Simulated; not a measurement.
# InAg3: energy and pressure over a range of volumes, part 2 of 2

Aim: scale the cell of InAg3 up and down at fixed shape and fractional positions, and get the equilibrium volume and bulk modulus with LAPW, PAW and all-electron datasets made for the crystal.

DFT PBEsol; a database cell (COD). «Crystal datasets» are all-electron PAW datasets made for this crystal.

### Step 9. Volume × 1.02, PAW

input.yaml

```yaml
crystal:
  lattice:
    - [4.1714445084, 0.0, 0.0]
    - [0.0, 4.1714445084, 0.0]
    - [0.0, 0.0, 4.1714445084]
  atoms:
    - { symbol: In, position: [0.0, 0.0, 0.0] }
    - { symbol: Ag, position: [0.0, 0.5, 0.5] }
    - { symbol: Ag, position: [0.5, 0.0, 0.5] }
    - { symbol: Ag, position: [0.5, 0.5, 0.0] }
kpoints:
  mp_grid: { grid: [9, 9, 9] }
scf:
  occupations: { method: fermi_dirac, width: 0.05 }
hamiltonian:
  xc: pbesol
  pseudopotentials: { kind: paw }
output:
  forces: true
  stress: true
  eigenvalues: true
  efg: { contact_densities: true }
```

Run with:

```sh
> dft run input.yaml --threads 1 --pin off --max-ram 4096MiB --backend cpu --events-out ev --progress --plain --runs-dir out
```

Standard output, shortened:

```text
Ag, In: output.efg is read without spin–orbit coupling, which moves field gradients at and beside such atoms by some per cent and up to a factor of two; PAW files take it under magnetization.noncollinear and magnetization.spin_orbit
[...]
Pseudopotentials: kind: paw
Pseudopotential: In, paw, valence charge 13, recommended cutoff 420 eV (normal)
Pseudopotential: Ag, paw, valence charge 19, recommended cutoff 420 eV (normal)
Functional definition: PBEsol
[...]
Crystal: 4 atoms, lattice volume = 72.587 Å³
Basis set: ecut = 420 eV, 1365 PW (Γ), exchange–correlation on 60×60×60 points (8 copies of the dense FFT grid, shifted against one another)
Bands: 42, of which v1, the nominal top of the filled ones, is band 35 counted from 1 (34 counted from 0)
Symmetry: 48 space group operations
Space group: Pm-3m (ITA 221), of the structure as read, at distance tolerance 4.2e-5 Å
k-points: 35 of 729
[...]
--- Stress (GPa, compression-positive) ---
       -2.168202       0.000000       0.000000
       -0.000000      -2.168202       0.000000
        0.000000       0.000000      -2.168202
  P = ⅓ Tr σ = -2.1682 GPa (-21.682 kbar)
--- PAW observables at the nuclei: V_zz in 10²¹ V/m², potentials from the cell's mean, atoms counted from 1 ---
  atom   1  In V_zz =    +0.000000   η = 0.0000   by run symmetry: forbidden
            electrostatic potential = -7944.968566 V   contact ρ = 1131363.084697 e/Å³
  atom   2  Ag V_zz =    -3.560369   η = 0.0000   by run symmetry: allowed
            electrostatic potential = -7482.223235 V   contact ρ = 946997.950494 e/Å³
  atom   3  Ag V_zz =    -3.560369   η = 0.0000   by run symmetry: allowed
            electrostatic potential = -7482.223235 V   contact ρ = 946997.950494 e/Å³
  atom   4  Ag V_zz =    -3.560369   η = 0.0000   by run symmetry: allowed
            electrostatic potential = -7482.223235 V   contact ρ = 946997.950494 e/Å³
--- Band table (eV; the first three rows and the last of 35) ---
[...]
```

It took 7.3 s on 1 thread of Arm Neoverse V1, shared host; peak memory 0.43 GiB.

Read from it: pressure -2.17 GPa; no gap; Vzz In1 0 (by symmetry or below 0.004), Ag2 -3.56 (η = 0.00) (10²¹ V/m²).

### Step 10. Volume × 1.02, crystal datasets

input.yaml, as its differences from that of step 9:

```diff
@@ -16,3 +16,3 @@
   xc: pbesol
-  pseudopotentials: { kind: paw }
+  pseudopotentials: { kind: all_electron, datasets: crystal }
 output:
```

Run with:

```sh
> dft run input.yaml --threads 1 --pin off --max-ram 4096MiB --backend cpu --events-out ev --progress --plain --runs-dir out
```

Standard output, shortened:

```text
[...]
band count auto-derived: 29 (N_el = 46.0; filled up to band 23; 28 by the electrons, moments and atoms)
Ag, In: output.efg is read without spin–orbit coupling, which moves field gradients at and beside such atoms by some per cent and up to a factor of two; PAW files take it under magnetization.noncollinear and magnetization.spin_orbit
[...]
[... 4 set-up lines as earlier in the session ...]
[...]
Crystal: 4 atoms, lattice volume = 72.587 Å³
Basis set: ecut = 260 eV, 739 PW (Γ), exchange–correlation on 48×48×48 points (8 copies of the dense FFT grid, shifted against one another)
[...]
--- Stress (GPa, compression-positive) ---
       -2.177584       0.000000       0.000000
        0.000000      -2.177584       0.000000
        0.000000       0.000000      -2.177584
  P = ⅓ Tr σ = -2.1776 GPa (-21.776 kbar)
--- PAW observables at the nuclei: V_zz in 10²¹ V/m², potentials from the cell's mean, atoms counted from 1 ---
  atom   1  In V_zz =    -0.000000   η = 0.0000   by run symmetry: forbidden
            electrostatic potential = -7943.032389 V   contact ρ = 1131293.150009 e/Å³
  atom   2  Ag V_zz =    -3.566328   η = 0.0000   by run symmetry: allowed
            electrostatic potential = -7480.323694 V   contact ρ = 946991.466761 e/Å³
  atom   3  Ag V_zz =    -3.566328   η = 0.0000   by run symmetry: allowed
            electrostatic potential = -7480.323694 V   contact ρ = 946991.466755 e/Å³
  atom   4  Ag V_zz =    -3.566328   η = -0.0000   by run symmetry: allowed
            electrostatic potential = -7480.323694 V   contact ρ = 946991.466761 e/Å³
--- Band table (eV; the first three rows and the last of 35) ---
[... band rows left out ...]
[...]
```

Wall time 13 s (1 thread of Arm Neoverse V1, shared host); peak memory 0.54 GiB.

This run gives: pressure -2.18 GPa; no gap; Vzz In1 0 (by symmetry or below 0.004), Ag2 -3.57 (η = 0.00) (10²¹ V/m²).

### Step 11. Volume × 1.06, LAPW

input.yaml

```yaml
crystal:
  lattice:
    - [4.2252755361, 0.0, 0.0]
    - [0.0, 4.2252755361, 0.0]
    - [0.0, 0.0, 4.2252755361]
  atoms:
    - { symbol: In, position: [0.0, 0.0, 0.0] }
    - { symbol: Ag, position: [0.0, 0.5, 0.5] }
    - { symbol: Ag, position: [0.5, 0.0, 0.5] }
    - { symbol: Ag, position: [0.5, 0.5, 0.0] }
kpoints:
  mp_grid: { grid: [9, 9, 9] }
  band_path:
    path:
      - [0.0, 0.0, 0.0]
      - [0.0, 0.5, 0.0]
      - [0.5, 0.5, 0.0]
      - [0.0, 0.0, 0.0]
      - [0.5, 0.5, 0.5]
      - [0.0, 0.5, 0.0]
      - [0.5, 0.5, 0.5]
      - [0.5, 0.5, 0.0]
    npoints: 5
scf:
  occupations: { method: fermi_dirac, width: 0.05 }
hamiltonian:
  xc: pbesol
  pseudopotentials: { kind: all_electron, lapw: { basis_error: 0.0005 } }
output:
  forces: true
  stress: true
  eigenvalues: true
```

Run with:

```sh
> dft run input.yaml --threads 1 --pin off --max-ram 4096MiB --backend cpu --events-out ev --progress --plain --runs-dir out
```

Standard output, shortened:

```text
LAPW: plane waves up to 7.922 Å⁻¹, error target 5.0e-4 eV per atom; small_component_spin mean_spin; Ag in spheres of 1.494 Å, 19 of its electrons in bands, Dirac shells []; In in spheres of 1.494 Å, 21 of its electrons in bands, Dirac shells []
[...]
[... 4 set-up lines as earlier in the session ...]
[...]
Crystal: 4 atoms, lattice volume = 75.434 Å³
Basis set: ecut = 239.13446508401938 eV, 619 PW (Γ), exchange–correlation at level 2
Bands: 47, of which v1, the nominal top of the filled ones, is band 39 counted from 1 (38 counted from 0)
[... 2 set-up lines as earlier in the session ...]
k-points: 35 of 729
[...]
the search or the solves at the SCF's close seem to have found levels that the self-consistency loop had missed (the run counts 1). By its estimate they hold under 1e-12 electrons; where the run keeps them, the occupations were computed again with them
NSCF: frozen V_eff on 36 k-points
SCF converged after 10 iterations
Free energy (F): -593737.734606 eV
[...]
E sigma→0 (E₀):  -593737.725149 eV
Entropy (-TS):   -0.018914 eV (-4.728 meV/atom)
Fermi energy:    17.546538 eV
[...]
--- Forces (eV/Å), atoms counted from 1 ---
  atom   1  In    -0.00000000    -0.00000000    -0.00000000
  atom   2  Ag     0.00000000     0.00000000    -0.00000000
  atom   3  Ag    -0.00000000     0.00000000    -0.00000000
  atom   4  Ag    -0.00000000    -0.00000000    -0.00000000
[...]
--- Stress (GPa, compression-positive) ---
       -5.277454      -0.000000       0.000000
       -0.000000      -5.277454       0.000000
        0.000000       0.000000      -5.277454
  P = ⅓ Tr σ = -5.2775 GPa (-52.775 kbar)
--- Band table (eV; the first three rows and the last of 35) ---
[...]
```

Wall time 56 s (1 thread of Arm Neoverse V1, shared host); peak memory 0.53 GiB.

This run gives: pressure -5.28 GPa; no gap.

### Step 12. Volume × 1.06, PAW

input.yaml

```yaml
crystal:
  lattice:
    - [4.2252755361, 0.0, 0.0]
    - [0.0, 4.2252755361, 0.0]
    - [0.0, 0.0, 4.2252755361]
  atoms:
    - { symbol: In, position: [0.0, 0.0, 0.0] }
    - { symbol: Ag, position: [0.0, 0.5, 0.5] }
    - { symbol: Ag, position: [0.5, 0.0, 0.5] }
    - { symbol: Ag, position: [0.5, 0.5, 0.0] }
kpoints:
  mp_grid: { grid: [9, 9, 9] }
scf:
  occupations: { method: fermi_dirac, width: 0.05 }
hamiltonian:
  xc: pbesol
  pseudopotentials: { kind: paw }
output:
  forces: true
  stress: true
  eigenvalues: true
  efg: { contact_densities: true }
  write_density: true
  write_potential: true
  elf: true
  volumetric_format: npy
```

Run with:

```sh
> dft run input.yaml --threads 1 --pin off --max-ram 4096MiB --backend cpu --events-out ev --progress --plain --runs-dir out
```

Standard output, shortened:

```text
Ag, In: output.efg is read without spin–orbit coupling, which moves field gradients at and beside such atoms by some per cent and up to a factor of two; PAW files take it under magnetization.noncollinear and magnetization.spin_orbit
[...]
[... 4 set-up lines as earlier in the session ...]
[...]
Crystal: 4 atoms, lattice volume = 75.434 Å³
Basis set: ecut = 420 eV, 1419 PW (Γ), exchange–correlation on 60×60×60 points (8 copies of the dense FFT grid, shifted against one another)
Bands: 42, of which v1, the nominal top of the filled ones, is band 35 counted from 1 (34 counted from 0)
[... 2 set-up lines as earlier in the session ...]
k-points: 35 of 729
[...]
--- Stress (GPa, compression-positive) ---
       -5.273268       0.000000       0.000000
        0.000000      -5.273268       0.000000
        0.000000       0.000000      -5.273268
  P = ⅓ Tr σ = -5.2733 GPa (-52.733 kbar)
--- PAW observables at the nuclei: V_zz in 10²¹ V/m², potentials from the cell's mean, atoms counted from 1 ---
  atom   1  In V_zz =    -0.000000   η = 0.0000   by run symmetry: forbidden
            electrostatic potential = -7944.101739 V   contact ρ = 1131366.395504 e/Å³
  atom   2  Ag V_zz =    -3.293073   η = 0.0000   by run symmetry: allowed
            electrostatic potential = -7481.428609 V   contact ρ = 946995.603015 e/Å³
  atom   3  Ag V_zz =    -3.293073   η = 0.0000   by run symmetry: allowed
            electrostatic potential = -7481.428609 V   contact ρ = 946995.603015 e/Å³
  atom   4  Ag V_zz =    -3.293073   η = 0.0000   by run symmetry: allowed
            electrostatic potential = -7481.428609 V   contact ρ = 946995.603015 e/Å³
--- Band table (eV; the first three rows and the last of 35) ---
[...]
```

It took 9.5 s on 1 thread of Arm Neoverse V1, shared host; peak memory 0.45 GiB.

Result: pressure -5.27 GPa; no gap; Vzz In1 0 (by symmetry or below 0.004), Ag2 -3.29 (η = 0.00) (10²¹ V/m²).

### Step 13. Volume × 1.06, crystal datasets

input.yaml, as its differences from that of step 12:

```diff
@@ -16,3 +16,3 @@
   xc: pbesol
-  pseudopotentials: { kind: paw }
+  pseudopotentials: { kind: all_electron, datasets: crystal }
 output:
@@ -22,5 +22 @@
   efg: { contact_densities: true }
-  write_density: true
-  write_potential: true
-  elf: true
-  volumetric_format: npy
```

Run with:

```sh
> dft run input.yaml --threads 1 --pin off --max-ram 4096MiB --backend cpu --events-out ev --progress --plain --runs-dir out
```

Standard output, shortened:

```text
[...]
band count auto-derived: 29 (N_el = 46.0; filled up to band 23; 28 by the electrons, moments and atoms)
Ag, In: output.efg is read without spin–orbit coupling, which moves field gradients at and beside such atoms by some per cent and up to a factor of two; PAW files take it under magnetization.noncollinear and magnetization.spin_orbit
[...]
[... 4 set-up lines as earlier in the session ...]
[...]
Crystal: 4 atoms, lattice volume = 75.434 Å³
Basis set: ecut = 260 eV, 739 PW (Γ), exchange–correlation on 48×48×48 points (8 copies of the dense FFT grid, shifted against one another)
[...]
--- Stress (GPa, compression-positive) ---
       -5.279647       0.000000       0.000000
       -0.000000      -5.279647       0.000000
       -0.000000       0.000000      -5.279647
  P = ⅓ Tr σ = -5.2796 GPa (-52.796 kbar)
--- PAW observables at the nuclei: V_zz in 10²¹ V/m², potentials from the cell's mean, atoms counted from 1 ---
  atom   1  In V_zz =    -0.000000   η = 0.0000   by run symmetry: forbidden
            electrostatic potential = -7942.174621 V   contact ρ = 1131296.469775 e/Å³
  atom   2  Ag V_zz =    -3.298491   η = 0.0000   by run symmetry: allowed
            electrostatic potential = -7479.531261 V   contact ρ = 946989.130082 e/Å³
  atom   3  Ag V_zz =    -3.298491   η = -0.0000   by run symmetry: allowed
            electrostatic potential = -7479.531261 V   contact ρ = 946989.130075 e/Å³
  atom   4  Ag V_zz =    -3.298491   η = 0.0000   by run symmetry: allowed
            electrostatic potential = -7479.531261 V   contact ρ = 946989.130078 e/Å³
--- Band table (eV; the first three rows and the last of 35) ---
[... band rows left out ...]
[...]
```

Run time: 13 s. Hardware: 1 thread of Arm Neoverse V1, shared host; peak memory 0.55 GiB.

In short: pressure -5.28 GPa; no gap; Vzz In1 0 (by symmetry or below 0.004), Ag2 -3.30 (η = 0.00) (10²¹ V/m²).

### Step 14. All volumes together

```
          method  volume (Å³/atom)  F above the lowest (meV/atom)  pressure (GPa)  Vzz Ag2 (10²¹ V/m²)
            LAPW            17.079                            8.1            4.29                    –
            LAPW            17.613                            0.0            0.73                    –
            LAPW            18.147                            2.6           -2.18                    –
            LAPW            18.858                           19.4           -5.28                    –
             PAW            17.079                            8.2            4.30                -4.09
             PAW            17.613                            0.0            0.74                -3.81
             PAW            18.147                            2.5           -2.17                -3.56
             PAW            18.858                           19.4           -5.27                -3.29
crystal datasets            17.079                              –            4.28                -4.10
crystal datasets            17.613                              –            0.73                -3.82
crystal datasets            18.147                              –           -2.18                -3.57
crystal datasets            18.858                              –           -5.28                -3.30
```

### Step 15. What came out

This closing draws on all 2 parts.

```
                                  quantity           value
                 equilibrium volume (LAPW)  17.738 Å³/atom
                       bulk modulus (LAPW)         102 GPa
            its pressure derivative (LAPW)             5.5
                  equilibrium volume (PAW)  17.740 Å³/atom
                        bulk modulus (PAW)         102 GPa
             its pressure derivative (PAW)             5.5
     equilibrium volume (crystal datasets)  17.738 Å³/atom
           bulk modulus (crystal datasets)         102 GPa
its pressure derivative (crystal datasets)             5.5
```

A third-order Birch-Murnaghan fit to the LAPW pressures puts zero pressure at 17.74 Å³/atom, -0.3 % from the given cell, with a bulk modulus of 102 GPa. PAW's volume lies +0.01 % and its modulus less than 0.1 % from LAPW's. No thermal or zero-point expansion is included.
